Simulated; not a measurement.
# SrHI (database structure): how the settings move a single-point run

Question: which choices in the input matter for SrHI (database structure)?

Computed with an electronic-structure code (reference: DFT r2SCAN, plane waves, PAW, scalar-relativistic, no spin polarisation, unless a step's input says otherwise).

### 1 The structure to begin with

The structure is tetragonal, space group P4/nmm (No. 129). The conventional cell has a = 4.349 Å, b = 4.349 Å, c = 8.408 Å, α = 90.00°, β = 90.00°, γ = 90.00°. Around Sr (site symmetry 4mm) lie 4 H at 2.75 Å and 4 I at 3.19 Å. Around H (site symmetry -4m2) lie 4 Sr at 2.75 Å. I (site symmetry 4mm) is surrounded by 4 Sr at 3.19 Å.

Coordinates:

```
CELL_PARAMETERS angstrom
4.34925 0.00000 0.00000
0.00000 4.34925 0.00000
0.00000 0.00000 8.40796
ATOMIC_POSITIONS crystal
Sr 0.00000 0.50000 0.20000
Sr 0.50000 0.00000 0.80000
H 0.00000 0.00000 0.00000
H 0.50000 0.50000 0.00000
I 0.00000 0.50000 0.70000
I 0.50000 0.00000 0.30000
```

### 2 Reference

File input.yaml:

```yaml
crystal:
  lattice:
    - [4.349253, 0.0, 0.0]
    - [0.0, 4.349253, 0.0]
    - [0.0, 0.0, 8.407959]
  atoms:
    - { symbol: Sr, position: [0.0, 0.5, 0.2] }
    - { symbol: Sr, position: [0.5, 0.0, 0.8] }
    - { symbol: H, position: [0.0, 0.0, 0.0] }
    - { symbol: H, position: [0.5, 0.5, 0.0] }
    - { symbol: I, position: [0.0, 0.5, 0.7] }
    - { symbol: I, position: [0.5, 0.0, 0.3] }
  symmetry: { tolerance: 0.0003 }
kpoints:
  mp_grid: { grid: [4, 4, 2], shift: [0, 0, 0] }
magnetization:
  spin_polarized: false
scf:
  occupations: { method: fermi_dirac }
hamiltonian:
  pseudopotentials: { kind: paw }
  xc: r2scan
basis:
  ecutwfc: 500
output:
  forces: true
  stress: true
  eigenvalues: true
```

Launch:

```
> dft run input.yaml --threads 1 --pin off --max-ram 2560MiB --backend cpu --events-out ev --progress --plain --runs-dir out
```

The program printed, cut to the lines that bear on the results:

```text
Warning: RAYON_NUM_THREADS=1 ignored (pool sized by the plan → 1); use --threads N
[...]
Pseudopotentials: kind: paw
Pseudopotential: Sr, paw, valence charge 10, recommended cutoff 500 eV (meta_gga), Sr.paw
Pseudopotential: H, paw, valence charge 1, recommended cutoff 500 eV (meta_gga), H.paw
Pseudopotential: I, paw, valence charge 17, recommended cutoff 500 eV (meta_gga), I.paw
Functional definition: r2SCAN
[...]
Crystal: 6 atoms, lattice volume = 159.045 Å³
Basis set: ecut = 500 eV, 4039 PW (Γ), exchange–correlation on 128×128×256 points (64 copies of the dense FFT grid, shifted against one another)
Bands: 34, of which v1, the nominal top of the filled ones, is band 28 counted from 1 (27 counted from 0)
Symmetry: 16 space group operations
Space group: P4/nmm (ITA 129), of the structure as read, at distance tolerance 1.6e-3 Å
k-points: 12 of 32
[...]
SCF iter   1: F=—  HF=-22205.135591 eV  |F-HF|=—  |Δ(HF+E_count)|=         —  Δρ=3.65e-3  dr2=2.58e-2  dr2_τ=1.10e-2  ethr=1.77e-3  ⟨swp⟩=10.7  Hψ=2351  notcnv=0
[...]
SCF iter   7: F=-22205.231279 eV  HF=-22205.231279 eV  |F-HF|=3.65e-9  |Δ(HF+E_count)|=   5.89e-8  Δρ=2.79e-6  dr2=1.59e-8  dr2_τ=5.99e-10  ethr=1.79e-10  ⟨swp⟩=13.3  Hψ=2185  notcnv=0
[...]
SCF converged after 7 iterations
Free energy (F): -22205.231279 eV
[...]
E sigma→0 (E₀):  -22205.231279 eV
Entropy (-TS):   -0.000001 eV (-0.000 meV/atom)
Fermi energy:    7.268866 eV
[...]
--- Forces (eV/Å), atoms counted from 1 ---
  atom   1  Sr    -0.00000000     0.00000000    -1.86026196
  atom   2  Sr     0.00000000     0.00000000     1.86026196
  atom   3  H     -0.00000000     0.00000000     0.00000000
  atom   4  H      0.00000000     0.00000000    -0.00000000
  atom   5  I      0.00000000     0.00000000    -1.24813257
  atom   6  I     -0.00000000     0.00000000     1.24813257
[...]
--- Stress (GPa, compression-positive) ---
        3.338923       0.000000       0.000000
        0.000000       3.338923      -0.000000
        0.000000      -0.000000      -1.810004
  P = ⅓ Tr σ = 1.6226 GPa (16.226 kbar)
--- Band table (eV; the first three rows and the last of 12) ---
[...]
```

Run time: 8.1 s. Hardware: 1 thread of Arm Neoverse V2, shared host; peak memory 0.67 GiB.

### 3 Changing settings: mp_grid.grid [6, 6, 3]

input.yaml: that of step 2 with these lines changed.

```diff
@@ -14,3 +14,3 @@
 kpoints:
-  mp_grid: { grid: [4, 4, 2], shift: [0, 0, 0] }
+  mp_grid: { grid: [6, 6, 3], shift: [0, 0, 0] }
 magnetization:
```

Launch:

```
> dft run input.yaml --threads 1 --pin off --max-ram 2560MiB --backend cpu --events-out ev --progress --plain --runs-dir out
```

The program printed, cut to the lines that bear on the results:

```text
Warning: RAYON_NUM_THREADS=1 ignored (pool sized by the plan → 1); use --threads N
[...]
[... 5 set-up lines as earlier in the session ...]
[...]
Crystal: 6 atoms, lattice volume = 159.045 Å³
Basis set: ecut = 500 eV, 4039 PW (Γ), exchange–correlation on 128×128×256 points (64 copies of the dense FFT grid, shifted against one another)
Bands: 34, of which v1, the nominal top of the filled ones, is band 28 counted from 1 (27 counted from 0)
[... 2 set-up lines as earlier in the session ...]
k-points: 20 of 108
[...]
SCF iter   7: F=-22205.233951 eV  HF=-22205.233951 eV  |F-HF|=3.75e-9  |Δ(HF+E_count)|=   5.80e-8  Δρ=2.88e-6  dr2=1.69e-8  dr2_τ=6.39e-10  ethr=1.79e-10  ⟨swp⟩=13.1  Hψ=3859  notcnv=0
[...]
SCF converged after 7 iterations
Free energy (F): -22205.233951 eV
[...]
E sigma→0 (E₀):  -22205.233950 eV
Entropy (-TS):   -0.000001 eV (-0.000 meV/atom)
Fermi energy:    7.312311 eV
[...]
--- Forces (eV/Å), atoms counted from 1 ---
  atom   1  Sr     0.00000000     0.00000000    -1.86137035
  atom   2  Sr    -0.00000000     0.00000000     1.86137035
  atom   3  H     -0.00000000     0.00000000     0.00000000
  atom   4  H      0.00000000     0.00000000     0.00000000
  atom   5  I     -0.00000000     0.00000000    -1.25072368
  atom   6  I      0.00000000     0.00000000     1.25072368
[...]
--- Stress (GPa, compression-positive) ---
        3.325938       0.000000       0.000000
        0.000000       3.325938      -0.000000
        0.000000      -0.000000      -1.809531
  P = ⅓ Tr σ = 1.6141 GPa (16.141 kbar)
--- Band table (eV; the first three rows and the last of 20) ---
[...]
```

It took 12 s on 1 thread of Arm Neoverse V2, shared host; peak memory 0.69 GiB.

Changing the k-point mesh moves the energy by -0.4 meV/atom, and the gap on the mesh goes from 2.60 to 2.71 eV. The energy is not variational in the mesh, so the sign tells nothing. A gap read on a mesh depends on which points the mesh holds, and a coarse mesh shifts the density too. Cost: 12 s against 8.1 s.

### 4 Changed: xc_grid 2

input.yaml: that of step 2 with these lines changed.

```diff
@@ -24,2 +24,3 @@
   ecutwfc: 500
+  xc_grid: 2
 output:
@@ -28 +29,5 @@
   eigenvalues: true
+  write_density: true
+  write_potential: true
+  elf: true
+  volumetric_format: npy
```

Launch:

```
> dft run input.yaml --threads 1 --pin off --max-ram 2560MiB --backend cpu --events-out ev --progress --plain --runs-dir out
```

The program printed, cut to the lines that bear on the results:

```text
Warning: RAYON_NUM_THREADS=1 ignored (pool sized by the plan → 1); use --threads N
[...]
[... 5 set-up lines as earlier in the session ...]
[...]
Crystal: 6 atoms, lattice volume = 159.045 Å³
Basis set: ecut = 500 eV, 4039 PW (Γ), exchange–correlation on 64×64×128 points (8 copies of the dense FFT grid, shifted against one another)
Bands: 34, of which v1, the nominal top of the filled ones, is band 28 counted from 1 (27 counted from 0)
[... 2 set-up lines as earlier in the session ...]
k-points: 12 of 32
[...]
SCF iter   7: F=-22205.231267 eV  HF=-22205.231267 eV  |F-HF|=3.78e-9  |Δ(HF+E_count)|=   5.88e-8  Δρ=2.78e-6  dr2=1.58e-8  dr2_τ=5.99e-10  ethr=1.79e-10  ⟨swp⟩=18.4  Hψ=3632  notcnv=0
[...]
SCF converged after 7 iterations
Free energy (F): -22205.231267 eV
[...]
E sigma→0 (E₀):  -22205.231267 eV
Entropy (-TS):   -0.000001 eV (-0.000 meV/atom)
Fermi energy:    7.268785 eV
[...]
--- Forces (eV/Å), atoms counted from 1 ---
  atom   1  Sr     0.00000000     0.00000000    -1.86084597
  atom   2  Sr     0.00000000     0.00000000     1.86084597
  atom   3  H      0.00000000     0.00000000     0.00000000
  atom   4  H     -0.00000000     0.00000000    -0.00000000
  atom   5  I      0.00000000    -0.00000000    -1.24847718
  atom   6  I      0.00000000    -0.00000000     1.24847718
[...]
--- Stress (GPa, compression-positive) ---
        3.339260       0.000000      -0.000000
        0.000000       3.339260       0.000000
       -0.000000       0.000000      -1.809851
  P = ⅓ Tr σ = 1.6229 GPa (16.229 kbar)
--- Band table (eV; the first three rows and the last of 12) ---
[...]
```

Wall time 8.8 s (1 thread of Arm Neoverse V2, shared host); peak memory 0.44 GiB.

Changing the numerical grids leaves the energy as it was (0.0 meV/atom).

### 5 Variant: spin_polarized true, lower_state_search light, dispersion d3bj

input.yaml: that of step 2 with these lines changed.

```diff
@@ -16,5 +16,6 @@
 magnetization:
-  spin_polarized: false
+  spin_polarized: true
 scf:
   occupations: { method: fermi_dirac }
+  lower_state_search: light
 hamiltonian:
@@ -22,2 +23,3 @@
   xc: r2scan
+  dispersion: d3bj
 basis:
```

Launch:

```
> dft run input.yaml --threads 1 --pin off --max-ram 2560MiB --backend cpu --events-out ev --progress --plain --runs-dir out
```

The program printed, cut to the lines that bear on the results:

```text
Warning: the engine holds no damping parameters fitted to this dispersion correction and functional, so the run takes those fitted to r2scan beside the three-body term, which d3bj leaves out (hamiltonian.dispersion, under Limitations)
Warning: RAYON_NUM_THREADS=1 ignored (pool sized by the plan → 1); use --threads N
[...]
[... 5 set-up lines as earlier in the session ...]
[...]
Crystal: 6 atoms, lattice volume = 159.045 Å³
Basis set: ecut = 500 eV, 4039 PW (Γ), exchange–correlation on 128×128×256 points (64 copies of the dense FFT grid, shifted against one another)
Bands: 34, of which v1, the nominal top of the filled ones, is band 28 counted from 1 (27 counted from 0)
[... 1 set-up line as earlier in the session ...]
[...]
SCF converged after 11 iterations
Magnetization: 0.0000 μB (28.0000 up, 28.0000 down)
Absolute magnetization: 0.0000 μB (∫|ρ↑−ρ↓|)
Spin contamination: 0.0000 ħ² per cell (⟨S²⟩ above its minimum at these occupations)
Per-site moments (μB) at R_I (Å): [(0.0, 1.133943772760224), (0.0, 1.1339437727602237), (0.0, 1.1339437727602237), (0.0, 1.1339437727602237), (0.0, 1.3151531581191154), (0.0, 1.3151531581191154)]
Free energy (F): -22205.884321 eV
[...]
E sigma→0 (E₀):  -22205.884321 eV
Entropy (-TS):   -0.000001 eV (-0.000 meV/atom)
Fermi energy:    7.268805 eV
[...]
--- Forces (eV/Å), atoms counted from 1 ---
  atom   1  Sr     0.00000000     0.00000000    -1.86010863
  atom   2  Sr    -0.00000000     0.00000000     1.86010863
  atom   3  H      0.00000000     0.00000000     0.00000000
  atom   4  H     -0.00000000     0.00000000    -0.00000000
  atom   5  I      0.00000000     0.00000000    -1.24479749
  atom   6  I     -0.00000000     0.00000000     1.24479749
[...]
--- Stress (GPa, compression-positive) ---
        2.652661       0.000000      -0.000000
        0.000000       2.652661       0.000000
       -0.000000       0.000000      -2.475192
  P = ⅓ Tr σ = 0.9434 GPa (9.434 kbar)
--- Band table (eV; the first three rows and the last of 24) ---
[...]
```

Wall time 12 s (1 thread of Arm Neoverse V2, shared host); peak memory 0.74 GiB.

The energy moves by -108.8 meV/atom, nearly all of it the dispersion term itself (-108.8 meV/atom); that offset belongs to the model and is no gain or loss of stability; the pressure goes from 1.6 to 0.9 GPa. The damping parameters are borrowed, as the log notes.

### 6 Variant: mp_grid.grid [5, 5, 2], accuracy high

input.yaml: that of step 2 with these lines changed.

```diff
@@ -14,3 +14,3 @@
 kpoints:
-  mp_grid: { grid: [4, 4, 2], shift: [0, 0, 0] }
+  mp_grid: { grid: [5, 5, 2], shift: [0, 0, 0] }
 magnetization:
@@ -28 +28,6 @@
   eigenvalues: true
+  write_density: true
+  write_potential: true
+  elf: true
+  volumetric_format: npy
+accuracy: high
```

Launch:

```
> dft run input.yaml --threads 1 --pin off --max-ram 2560MiB --backend cpu --events-out ev --progress --plain --runs-dir out
```

The program printed, cut to the lines that bear on the results:

```text
Warning: RAYON_NUM_THREADS=1 ignored (pool sized by the plan → 1); use --threads N
[...]
[... 5 set-up lines as earlier in the session ...]
[...]
Crystal: 6 atoms, lattice volume = 159.045 Å³
Basis set: ecut = 500 eV, 4039 PW (Γ), exchange–correlation on 180×180×360 points (125 copies of the dense FFT grid, shifted against one another)
Bands: 34, of which v1, the nominal top of the filled ones, is band 28 counted from 1 (27 counted from 0)
[... 2 set-up lines as earlier in the session ...]
k-points: 12 of 50
[...]
SCF iter   9: F=-22205.232822 eV  HF=-22205.232822 eV  |F-HF|=2.91e-11  |Δ(HF+E_count)|=  3.75e-10  Δρ=1.68e-7  dr2=4.95e-11  dr2_τ=4.37e-12  ethr=1.00e-12  ⟨swp⟩=6.6  Hψ=2480  notcnv=0
[...]
SCF converged after 9 iterations
Free energy (F): -22205.232822 eV
[...]
E sigma→0 (E₀):  -22205.232821 eV
Entropy (-TS):   -0.000001 eV (-0.000 meV/atom)
Fermi energy:    7.290618 eV
[...]
--- Forces (eV/Å), atoms counted from 1 ---
  atom   1  Sr     0.00000000     0.00000000    -1.86212656
  atom   2  Sr     0.00000000     0.00000000     1.86212656
  atom   3  H      0.00000000     0.00000000     0.00000000
  atom   4  H     -0.00000000     0.00000000    -0.00000000
  atom   5  I      0.00000000    -0.00000000    -1.25119675
  atom   6  I      0.00000000    -0.00000000     1.25119675
[...]
--- Stress (GPa, compression-positive) ---
        3.326720       0.000000      -0.000000
        0.000000       3.326720       0.000000
       -0.000000       0.000000      -1.803323
  P = ⅓ Tr σ = 1.6167 GPa (16.167 kbar)
--- Band table (eV; the first three rows and the last of 12) ---
[...]
```

Wall time 16 s (1 thread of Arm Neoverse V2, shared host); peak memory 1.1 GiB.

Changing the k-point mesh and accuracy level leaves the energy as it was (-0.3 meV/atom).

### 7 Side by side

```tsv
run	ending	energy change	pressure (GPa)	gap (eV)	force (eV/Å)	cycles	time
reference	converged	0	1.6	2.60	1.86	7	8.1 s
1: mp_grid.grid [6, 6, 3]	converged	-0.4 meV/atom	1.6	2.71	1.86	7	12 s
2: xc_grid 2	converged	0.0 meV/atom	1.6	2.60	1.86	7	8.8 s
3: spin_polarized true, lower_state_search light, dispersion d3bj	converged	-108.8 meV/atom (offset of the dispersion model)	0.9	2.60	1.86	11	12 s
4: mp_grid.grid [5, 5, 2], accuracy high	converged	-0.3 meV/atom	1.6	2.60	1.86	9	16 s
```

Times don't compare one to one where runs were asked for different outputs or read a saved state (see the inputs); cycles may leave out searches for a lower state.

Residual by cycle in the longest SCF loop of each run; runs are numbered as in the table. The quantity is the density residual dr2, in eV.

```tsv
cycle	reference	run 1	run 2	run 3	run 4
1	0.0258	0.0259	0.0258	27.1	0.0261
2	0.00843	0.0084	0.00843	9.47	0.0084
3	4.2e-4	4.8e-4	4.2e-4	0.435	4.0e-4
4	3.7e-5	4.1e-5	3.7e-5	0.436	3.9e-5
5	3.0e-6	3.0e-6	3.0e-6	0.155	2.8e-6
6	1.6e-7	2.0e-7	1.6e-7	0.0602	1.7e-7
7	1.6e-8	1.7e-8	1.6e-8	0.0013	1.7e-8
8	-	-	-	1.8e-5	1.6e-9
9	-	-	-	1.9e-6	4.9e-11
10	-	-	-	2.6e-7	-
11	-	-	-	1.4e-8	-
```

Of the converged runs whose energies compare with the reference's, «mp_grid.grid [6, 6, 3]» moves the energy most (-0.4 meV/atom). The pressure spans 0.9 to 1.6 GPa over the reference and the converged variants. The gap spans 2.60 to 2.71 eV over the reference and the converged variants (gaps read on unlike meshes, which can miss the band edges). The gap of the reference lacks spin-orbit coupling, though the cell holds I.

Caveats on the reference run: the cell is far from equilibrium (forces up to 1.9 eV/Å), so its values aren't those of the relaxed material.
